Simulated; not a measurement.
# Molecular dynamics of Ca₂B₄H₁₅, charge -1

input.yaml

```yaml
accuracy: low
crystal:
  lattice:
    - [7.13248, 0.0, 0.0]
    - [0.0, 7.13248, 0.0]
    - [0.0, 0.0, 4.437507]
  atoms:
    - { symbol: Ca, position: [0.5, 0.0, 0.247109] }
    - { symbol: Ca, position: [0.0, 0.5, 0.752891] }
    - { symbol: B, position: [0.200064, 0.314875, 0.252813] }
    - { symbol: B, position: [0.799936, 0.685125, 0.252813] }
    - { symbol: B, position: [0.314875, 0.799936, 0.747187] }
    - { symbol: B, position: [0.685125, 0.200064, 0.747187] }
    - { symbol: H, position: [0.374459, 0.302417, 0.240033] }
    - { symbol: H, position: [0.625541, 0.697583, 0.240033] }
    - { symbol: H, position: [0.302417, 0.625541, 0.759967] }
    - { symbol: H, position: [0.697583, 0.374459, 0.759967] }
    - { symbol: H, position: [0.138009, 0.238301, 0.485101] }
    - { symbol: H, position: [0.861991, 0.761699, 0.485101] }
    - { symbol: H, position: [0.238301, 0.861991, 0.514899] }
    - { symbol: H, position: [0.761699, 0.138009, 0.514899] }
    - { symbol: H, position: [0.170825, 0.488399, 0.254563] }
    - { symbol: H, position: [0.829175, 0.511601, 0.254563] }
    - { symbol: H, position: [0.488399, 0.829175, 0.745437] }
    - { symbol: H, position: [0.511601, 0.170825, 0.745437] }
    - { symbol: H, position: [0.874939, 0.762365, 0.031061] }
    - { symbol: H, position: [0.237635, 0.874939, 0.968939] }
    - { symbol: H, position: [0.762365, 0.125061, 0.968939] }
total_charge: -1
basis:
  ecutwfc: 420.0
kpoints:
  mp_grid: { grid: [2, 2, 2] }
hamiltonian:
  xc: pbe
scf:
  occupations: { method: fermi_dirac, width: 0.05 }
  lower_state_search: "off"
md:
  timestep: 0.5
  n_steps: 380
  ensemble: nvt_nose_hoover
  temperature: 900.0
  initial_velocities: maxwell_boltzmann
  seed: 427963
  nose_hoover: { tau: 200.0, chain_length: 1 }
```

Run as:

```bash
$ dft run input.yaml --threads 1 --pin off --max-ram 3072MiB --backend cpu --events-out ev --progress --plain --runs-dir out
```

It starts from an unrelaxed structure (largest force component 1.03 eV/Å).

Output, in part (step lines):

```
md step     0: t =     0.00 fs  T =   900.0 K  F+E_penalty+E_count = -4498.01128463 eV  E_kin = 2.326680 eV  conserved = -4495.68460465 eV  (9 SCF iters)
md step     1: t =     0.50 fs  T =   891.6 K  F+E_penalty+E_count = -4497.98970794 eV  E_kin = 2.304870 eV  conserved = -4495.68483818 eV  (8 SCF iters)
md step     2: t =     1.00 fs  T =   861.4 K  F+E_penalty+E_count = -4497.91151294 eV  E_kin = 2.226961 eV  conserved = -4495.68455253 eV  (8 SCF iters)
md step     3: t =     1.50 fs  T =   812.1 K  F+E_penalty+E_count = -4497.78303226 eV  E_kin = 2.099463 eV  conserved = -4495.68357095 eV  (7 SCF iters)
md step     4: t =     2.00 fs  T =   750.2 K  F+E_penalty+E_count = -4497.62136820 eV  E_kin = 1.939472 eV  conserved = -4495.68190255 eV  (7 SCF iters)
md step     5: t =     2.50 fs  T =   686.1 K  F+E_penalty+E_count = -4497.45371236 eV  E_kin = 1.773807 eV  conserved = -4495.67991929 eV  (4 SCF iters)
md step     6: t =     3.00 fs  T =   631.7 K  F+E_penalty+E_count = -4497.31131280 eV  E_kin = 1.633018 eV  conserved = -4495.67832020 eV  (3 SCF iters)
md step     7: t =     3.50 fs  T =   596.2 K  F+E_penalty+E_count = -4497.21894990 eV  E_kin = 1.541238 eV  conserved = -4495.67775453 eV  (4 SCF iters)
[... lines left out ...]
md step   380: t =   190.00 fs  T =   728.3 K  F+E_penalty+E_count = -4497.11374395 eV  E_kin = 1.882900 eV  conserved = -4495.67825765 eV  (7 SCF iters)
```

The steps, from the saved trajectory:

```
time (fs)  T (K)  potential energy less start (eV)  conserved less start (meV/atom)
      0.0    900                             0.000                             0.00
      6.0    640                             0.675                             0.09
     12.0    684                             0.564                             0.17
     18.0    539                             0.943                             0.30
     24.0    502                             1.041                             0.27
     30.0    673                             0.599                             0.09
     36.0    634                             0.703                             0.11
     42.0    735                             0.447                             0.07
     48.0    661                             0.645                             0.12
     54.0    671                             0.631                             0.20
     60.0    497                             1.090                             0.31
     66.0    711                             0.543                             0.16
     72.0    693                             0.598                             0.08
     78.0    747                             0.470                             0.06
     84.0    642                             0.756                             0.20
     90.0    598                             0.884                             0.28
     96.0    528                             1.075                             0.23
    102.0    616                             0.858                             0.10
    108.0    635                             0.823                             0.07
    114.0    682                             0.717                             0.14
    120.0    539                             1.107                             0.30
    126.0    647                             0.845                             0.24
    132.0    757                             0.580                             0.14
    138.0    775                             0.555                             0.11
    144.0    878                             0.310                             0.06
    150.0    604                             1.042                             0.15
    156.0    547                             1.211                             0.23
    162.0    524                             1.291                             0.28
    168.0    656                             0.969                             0.18
    174.0    842                             0.518                             0.15
    180.0    918                             0.353                             0.13
    186.0    866                             0.518                             0.12
```

All steps were run. The conserved energy stayed within 0.34 meV per atom of its start (net change 0.3 meV per atom), so the integration is sound. The mean temperature of the second half is 23 % below the set value. A run of 0.19 ps of so small a system gives no equilibrium averages. Limits of this set-up: coarse k mesh, low accuracy level, charged cell in a uniform background, uncorrected.

Mean squared displacements from the first frame to the last, about the centre of mass: Ca 0.22 Å², B 0.32 Å², H 1.70 Å².

Last frame:

```xyz
21
Lattice="7.1325 0.0000 0.0000 0.0000 7.1325 0.0000 0.0000 0.0000 4.4375" Properties=species:S:1:pos:R:3
Ca 3.096 0.259 0.921
Ca 0.173 3.344 3.116
B 1.549 2.034 0.810
B 5.834 5.321 1.543
B 2.306 5.394 3.746
B 5.366 1.413 3.801
H 2.818 2.161 1.294
H 5.948 4.662 0.489
H 2.437 4.486 2.933
H 5.570 2.184 4.806
H 0.991 1.262 1.577
H 5.385 4.448 2.417
H 2.291 6.548 3.183
H 6.558 1.372 3.267
H 1.022 3.231 1.005
H 6.941 5.759 2.150
H 3.430 5.293 4.231
H 4.561 1.760 3.029
H 5.089 6.128 1.480
H 1.365 5.488 4.430
H 5.128 0.232 4.025
```

Time of the run: 13 min on 1 thread of Arm Neoverse V1 (shared host), peak memory 0.47 GiB.
